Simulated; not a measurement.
**BN: one atom moved over a plane**

The task, for BN: map the energy of atom 1 (B) over a plane.

Computed with an electronic-structure code (DFT LDA, scalar-relativistic, plane waves, PAW, unless a step's input says otherwise).

### Step 1. Starting point

The structure is hexagonal, space group P6_3mc (No. 186). The conventional cell has a = 2.554 Å, b = 2.554 Å, c = 4.227 Å, α = 90.00°, β = 90.00°, γ = 120.00°. B (site symmetry 3m) is surrounded by 4 N at 1.57 to 1.58 Å. N (site symmetry 3m) is surrounded by 4 B at 1.57 to 1.58 Å.

As a file:

```cif
data_structure
_symmetry_space_group_name_H-M 'P6_3mc'
_symmetry_Int_Tables_number 186
_cell_length_a 2.5539
_cell_length_b 2.5539
_cell_length_c 4.2269
_cell_angle_alpha 90.000
_cell_angle_beta 90.000
_cell_angle_gamma 120.000
_cell_volume 23.88
loop_
_atom_site_label
_atom_site_type_symbol
_atom_site_symmetry_multiplicity
_atom_site_Wyckoff_symbol
_atom_site_fract_x
_atom_site_fract_y
_atom_site_fract_z
_atom_site_occupancy
B1 B 2 b 0.66667 0.33333 0.99972 1
N1 N 2 b 0.66667 0.33333 0.62528 1
```

It goes back to an entry of the Materials Project, which need not be the stable form.

The cell is taken as given, not relaxed at this level.

### Step 2. The reference cell

Reference values: F = -1052.8278 eV; pressure -13.75 GPa; largest force 0.023 eV/Å; gap on the mesh 4.99 eV. It was computed beforehand with the settings of the runs below.

### Step 3. Setting up one atom moved over a plane

Atom 1 (B) is moved by p along (0.000, 1.000, 0.000) and q along (0.000, 0.000, 1.000) (Å), all else fixed; its images in the other cells move with it. Points alike by symmetry are run once.

### Step 4. At p = -0.450, q = -0.450

Input file input.yaml:

```yaml
crystal:
  lattice:
    - [2.5539396017, 0.0, 0.0]
    - [-1.2769698009, 2.2117765748, 0.0]
    - [0.0, 0.0, 4.226855]
  atoms:
    - { symbol: B, position: [0.5649384892, 0.1298769783, 0.8932618668] }
    - { symbol: B, position: [0.3333333333, 0.6666666667, 0.499724] }
    - { symbol: "N", position: [0.6666666667, 0.3333333333, 0.625276] }
    - { symbol: "N", position: [0.3333333333, 0.6666666667, 0.125276] }
basis:
  ecutwfc: 420
kpoints:
  mp_grid: { grid: [12, 12, 6] }
hamiltonian:
  xc: lda
scf:
  occupations: { method: gaussian, width: 0.05 }
output:
  forces: true
  stress: true
  eigenvalues: true
```

Command:

```bash
$ dft run input.yaml --threads 1 --pin off --max-ram 1228MiB --backend cpu --events-out ev --progress --plain --runs-dir out
```

The log of the run, shortened:

```text
Warning: RAYON_NUM_THREADS=1 ignored (pool sized by the plan → 1); use --threads N
[...]
Pseudopotentials: kind: paw
Pseudopotential: B, paw, valence charge 3, recommended cutoff 420 eV (normal), B.paw
Pseudopotential: N, paw, valence charge 5, recommended cutoff 420 eV (normal), N.paw
Functional definition: SPW92
[...]
Crystal: 4 atoms, lattice volume = 23.876 Å³
Basis set: ecut = 420 eV, 465 PW (Γ)
Bands: 12, of which v1, the nominal top of the filled ones, is band 8 counted from 1 (7 counted from 0)
Symmetry: 2 space group operations
Space group: Cm (ITA 8), of the structure as read, at distance tolerance 2.9e-5 Å
k-points: 242 of 864 (time reversal used)
[...]
SCF iter   1: F=—  HF=-1047.481497 eV  |F-HF|=—  |Δ(HF+E_count)|=         —  Δρ=1.70e-2  dr2=8.66e-2  ethr=1.77e-3  ⟨swp⟩=6.7  Hψ=17838  notcnv=0
[...]
SCF iter   6: F=-1047.454008 eV  HF=-1047.454008 eV  |F-HF|=5.22e-9  |Δ(HF+E_count)|=   1.03e-8  Δρ=9.61e-6  dr2=9.61e-9  ethr=6.25e-10  ⟨swp⟩=5.4  Hψ=13619  notcnv=0
[...]
SCF converged after 6 iterations
Free energy (F): -1047.454008 eV
[...]
E sigma→0 (E₀):  -1047.453892 eV
Entropy (-TS):   -0.000232 eV (-0.058 meV/atom)
Fermi energy:    13.670993 eV
[...]
--- Forces (eV/Å), atoms counted from 1 ---
  atom   1  B      0.00000000    -0.20401904    20.81726463
  atom   2  B      0.00000000    -0.44679745    -6.20651384
  atom   3  N     -0.00000000     2.42882441   -12.86924197
  atom   4  N      0.00000000    -1.77803335    -1.74137130
[...]
--- Stress (GPa, compression-positive) ---
       25.179405      -0.000000       0.000000
       -0.000000      32.145853     -20.537083
        0.000000     -20.537069      55.288780
  P = ⅓ Tr σ = 37.5380 GPa (375.380 kbar)
--- Band table (eV; the first three rows and the last of 242) ---
  k-point 0: bands = ["-10.9086", "-4.4712", "-0.5020", "6.5429", "7.1831", "7.6079", "13.0737", "13.5271", "16.4947", "17.7177", "19.1308", "20.1144"]
[...]
```

Wall time 8.1 s (1 thread of an Arm CPU, shared host); peak memory 0.34 GiB.

### Step 5. p = -0.450, q = 0.000

Changes to input.yaml since step 4:

```diff
@@ -6,3 +6,3 @@
   atoms:
-    - { symbol: B, position: [0.5649384892, 0.1298769783, 0.8932618668] }
+    - { symbol: B, position: [0.5649384892, 0.1298769783, 0.999724] }
     - { symbol: B, position: [0.3333333333, 0.6666666667, 0.499724] }
```

Command:

```bash
$ dft run input.yaml --threads 1 --pin off --max-ram 1228MiB --backend cpu --events-out ev --progress --plain --runs-dir out
```

The log of the run, shortened:

```text
[...]
SCF converged after 6 iterations
Free energy (F): -1049.133674 eV
[...]
E sigma→0 (E₀):  -1049.133674 eV
Fermi energy:    12.960225 eV
[...]
--- Forces (eV/Å), atoms counted from 1 ---
  atom   1  B     -0.00000000    20.59355603    -8.95498703
  atom   2  B      0.00000000    -0.20534774    -0.03389089
  atom   3  N      0.00000000    -1.97834044     0.00838974
  atom   4  N      0.00000000   -18.40989236     8.98043453
[...]
--- Stress (GPa, compression-positive) ---
        2.687655      -0.000000       0.000000
       -0.000000      88.174278     -40.151335
        0.000000     -40.151353      15.077523
  P = ⅓ Tr σ = 35.3132 GPa (353.132 kbar)
--- Band table (eV; the first three rows and the last of 242) ---
  k-point 0: bands = ["-9.3531", "-5.4561", "-0.0145", "6.6915", "9.4733", "9.4816", "11.3085", "11.4879", "17.3637", "18.4357", "19.1292", "20.5374"]
[...]
```

It took 7.7 s on 1 thread of an Arm CPU, shared host; peak memory 0.34 GiB.

### Step 6. At p = -0.450, q = 0.450

Changes to input.yaml since step 5:

```diff
@@ -6,3 +6,3 @@
   atoms:
-    - { symbol: B, position: [0.5649384892, 0.1298769783, 0.999724] }
+    - { symbol: B, position: [0.5649384892, 0.1298769783, 1.1061861332] }
     - { symbol: B, position: [0.3333333333, 0.6666666667, 0.499724] }
```

Command:

```bash
$ dft run input.yaml --threads 1 --pin off --max-ram 1228MiB --backend cpu --events-out ev --progress --plain --runs-dir out
```

The log of the run, shortened:

```text
[...]
SCF converged after 6 iterations
Free energy (F): -1043.986947 eV
[...]
E sigma→0 (E₀):  -1043.986947 eV
Fermi energy:    12.740534 eV
[...]
--- Forces (eV/Å), atoms counted from 1 ---
  atom   1  B     -0.00000000    43.50905984    -7.37157076
  atom   2  B      0.00000000    -0.07832631     4.85411716
  atom   3  N      0.00000000    -0.21409262    -2.50464478
  atom   4  N      0.00000000   -43.21663949     5.02207924
[...]
--- Stress (GPa, compression-positive) ---
       -6.223880      -0.000000       0.000000
       -0.000000     253.691149     -11.636260
        0.000000     -11.636252      18.195261
  P = ⅓ Tr σ = 88.5542 GPa (885.542 kbar)
--- Band table (eV; the first three rows and the last of 242) ---
  k-point 0: bands = ["-10.3074", "-5.1171", "-0.2395", "3.7016", "8.8837", "10.5741", "10.8241", "11.3409", "16.9645", "17.3266", "19.8196", "20.8914"]
[...]
```

It took 8 s on 1 thread of an Arm CPU, shared host; peak memory 0.34 GiB.

### Step 7. At p = 0.000, q = -0.450

Changes to input.yaml since step 6:

```diff
@@ -6,3 +6,3 @@
   atoms:
-    - { symbol: B, position: [0.5649384892, 0.1298769783, 1.1061861332] }
+    - { symbol: B, position: [0.6666666667, 0.3333333333, 0.8932618668] }
     - { symbol: B, position: [0.3333333333, 0.6666666667, 0.499724] }
```

Command:

```bash
$ dft run input.yaml --threads 1 --pin off --max-ram 1228MiB --backend cpu --events-out ev --progress --plain --runs-dir out
```

The log of the run, shortened:

```text
Warning: RAYON_NUM_THREADS=1 ignored (pool sized by the plan → 1); use --threads N
[...]
Pseudopotentials: kind: paw
Pseudopotential: B, paw, valence charge 3, recommended cutoff 420 eV (normal), B.paw
Pseudopotential: N, paw, valence charge 5, recommended cutoff 420 eV (normal), N.paw
Functional definition: SPW92
[...]
Crystal: 4 atoms, lattice volume = 23.876 Å³
Basis set: ecut = 420 eV, 465 PW (Γ)
Bands: 12, of which v1, the nominal top of the filled ones, is band 8 counted from 1 (7 counted from 0)
Symmetry: 6 space group operations
Space group: P3m1 (ITA 156), of the structure as read, at distance tolerance 2.9e-5 Å
k-points: 100 of 864 (time reversal used)
[...]
SCF iter   1: F=—  HF=-1046.966451 eV  |F-HF|=—  |Δ(HF+E_count)|=         —  Δρ=1.45e-2  dr2=7.03e-2  ethr=1.77e-3  ⟨swp⟩=6.5  Hψ=7259  notcnv=0
[...]
SCF iter   6: F=-1046.939828 eV  HF=-1046.939828 eV  |F-HF|=4.70e-9  |Δ(HF+E_count)|=   1.37e-7  Δρ=1.15e-5  dr2=9.04e-9  ethr=6.25e-10  ⟨swp⟩=5.0  Hψ=5625  notcnv=0
[...]
SCF converged after 6 iterations
Free energy (F): -1046.939828 eV
[...]
E sigma→0 (E₀):  -1046.939763 eV
Entropy (-TS):   -0.000129 eV (-0.032 meV/atom)
Fermi energy:    13.435857 eV
[...]
--- Forces (eV/Å), atoms counted from 1 ---
  atom   1  B      0.00000000     0.00000000    35.03916937
  atom   2  B      0.00000000    -0.00000000    -5.79895227
  atom   3  N     -0.00000000    -0.00000000   -24.10109785
  atom   4  N      0.00000000     0.00000000    -5.13894927
[...]
--- Stress (GPa, compression-positive) ---
        5.866414      -0.000000       0.000000
       -0.000000       5.866414      -0.000000
       -0.000000      -0.000000     118.534674
  P = ⅓ Tr σ = 43.4225 GPa (434.225 kbar)
--- Band table (eV; the first three rows and the last of 100) ---
  k-point 0: bands = ["-11.0156", "-4.2403", "-0.5858", "6.5195", "6.5195", "8.0017", "13.4513", "13.4513", "17.8415", "17.8415", "18.3943", "20.5397"]
[...]
```

It took 3.3 s on 1 thread of an Arm CPU, shared host; peak memory 0.3 GiB.

### Step 8. p = 0.000, q = 0.450

Changes to input.yaml since step 7:

```diff
@@ -6,3 +6,3 @@
   atoms:
-    - { symbol: B, position: [0.6666666667, 0.3333333333, 0.8932618668] }
+    - { symbol: B, position: [0.6666666667, 0.3333333333, 1.1061861332] }
     - { symbol: B, position: [0.3333333333, 0.6666666667, 0.499724] }
```

Command:

```bash
$ dft run input.yaml --threads 1 --pin off --max-ram 1228MiB --backend cpu --events-out ev --progress --plain --runs-dir out
```

The log of the run, shortened:

```text
[...]
SCF converged after 6 iterations
Free energy (F): -1050.896345 eV
[...]
E sigma→0 (E₀):  -1050.896345 eV
Fermi energy:    13.343343 eV
[...]
--- Forces (eV/Å), atoms counted from 1 ---
  atom   1  B      0.00000000     0.00000000    -5.38015319
  atom   2  B     -0.00000000    -0.00000000     4.54362987
  atom   3  N     -0.00000000    -0.00000000    -1.95258296
  atom   4  N      0.00000000     0.00000000     2.78911856
[...]
--- Stress (GPa, compression-positive) ---
       -1.444010      -0.000000      -0.000000
        0.000000      -1.444010      -0.000000
       -0.000000      -0.000000      14.962302
  P = ⅓ Tr σ = 4.0248 GPa (40.248 kbar)
--- Band table (eV; the first three rows and the last of 100) ---
  k-point 0: bands = ["-10.0652", "-4.7369", "0.2808", "7.0136", "7.0136", "11.1095", "11.1095", "11.9209", "18.9764", "18.9764", "19.4413", "19.9384"]
[...]
```

It took 3.3 s on 1 thread of an Arm CPU, shared host; peak memory 0.29 GiB.

### Step 9. Point p = 0.450, q = -0.450

Changes to input.yaml since step 8:

```diff
@@ -6,3 +6,3 @@
   atoms:
-    - { symbol: B, position: [0.6666666667, 0.3333333333, 1.1061861332] }
+    - { symbol: B, position: [0.7683948442, 0.5367896883, 0.8932618668] }
     - { symbol: B, position: [0.3333333333, 0.6666666667, 0.499724] }
```

Command:

```bash
$ dft run input.yaml --threads 1 --pin off --max-ram 1228MiB --backend cpu --events-out ev --progress --plain --runs-dir out
```

The log of the run, shortened:

```text
[...]
SCF converged after 6 iterations
Free energy (F): -1047.876611 eV
[...]
E sigma→0 (E₀):  -1047.876361 eV
Entropy (-TS):   -0.000501 eV (-0.125 meV/atom)
Fermi energy:    13.805818 eV
[...]
--- Forces (eV/Å), atoms counted from 1 ---
  atom   1  B     -0.00000000     2.49764150    22.85824123
  atom   2  B      0.00000000    -0.12812577    -5.91045124
  atom   3  N      0.00000000    -2.22501365   -12.90951016
  atom   4  N      0.00000000    -0.14451551    -4.03837445
[...]
--- Stress (GPa, compression-positive) ---
       -5.611009      -0.000000      -0.000000
       -0.000000      46.089985      18.702928
       -0.000000      18.702918      40.276826
  P = ⅓ Tr σ = 26.9186 GPa (269.186 kbar)
--- Band table (eV; the first three rows and the last of 242) ---
  k-point 0: bands = ["-10.8305", "-4.2198", "-0.4519", "6.7790", "6.8238", "8.6985", "12.1396", "13.7110", "16.6454", "18.8501", "18.9801", "20.4956"]
[...]
```

It took 7.9 s on 1 thread of an Arm CPU, shared host; peak memory 0.34 GiB.

(Continued in part 2 of 2.)
